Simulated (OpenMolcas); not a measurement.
# Re⁴⁺ among point charges: CASSCF and CASPT2 levels and susceptibility, part 2 of 2

How does a field of 3 point charges split the states of Re⁴⁺, and what χT follows?

OpenMolcas 26.06; ANO-RCC-VDZP, DKH2, active space 3 electrons in 5 orbitals (5d), orbitals: per spin and parity. Surroundings: 3 point charges of -0.98 e arranged as a planar triangle (D3h), 1.86 Å from the ion. Earlier steps stand in the parts before.

## (8) Results

This closing draws on all 2 parts.

| quantity | value |
| --- | --- |
| method | SS-CASPT2, IPEA 0.25, imaginary shift 0.1 (closed shells correlated: 4f 5s 5p) |
| spin-free ground state | 4A2, 1-fold in its orbital part |
| first state of the same spin within the active space | 4A1 at 2330 cm⁻¹ |
| lowest level | 2-fold E3/2, g = 0.00, 0.00, 1.63 |
| next level | 2282.2 cm⁻¹ |
| χT at 300 K | 0.11 cm³ K/mol |
| effective moment at 300 K | 0.95 μB |

Cost by method:

```
                                                 method  time of its own steps  time with the reference
                                              A. CASSCF                  8.3 s                    8.3 s
B. SS-CASPT2, IPEA 0.25, imaginary shift 0.1, +4f 5s 5p                   12 s                     20 s
```

Times are of one thread on a shared host.

The spin-free ground state (4A2) comes to 51 % from free-ion F terms and keeps the highest spin of the shell. χT at 300 K is 0.11, against 1.88 cm³ K/mol for the spin alone, so spin-orbit coupling lowers it. CASPT2 does not keep the components of a term degenerate, and the means are used. The field of point charges can differ much from that of real complexes. This is an electrostatic model: the charges have no orbitals.

Of two timed runs behind this, the shorter took 8.3 s of wall time and the longer 12 s, on one thread (processor not recorded). Launch command: `OMP_NUM_THREADS=1 MOLCAS_MEM=1689 MOLCAS_PROJECT=a pymolcas a.inp > a.log`.
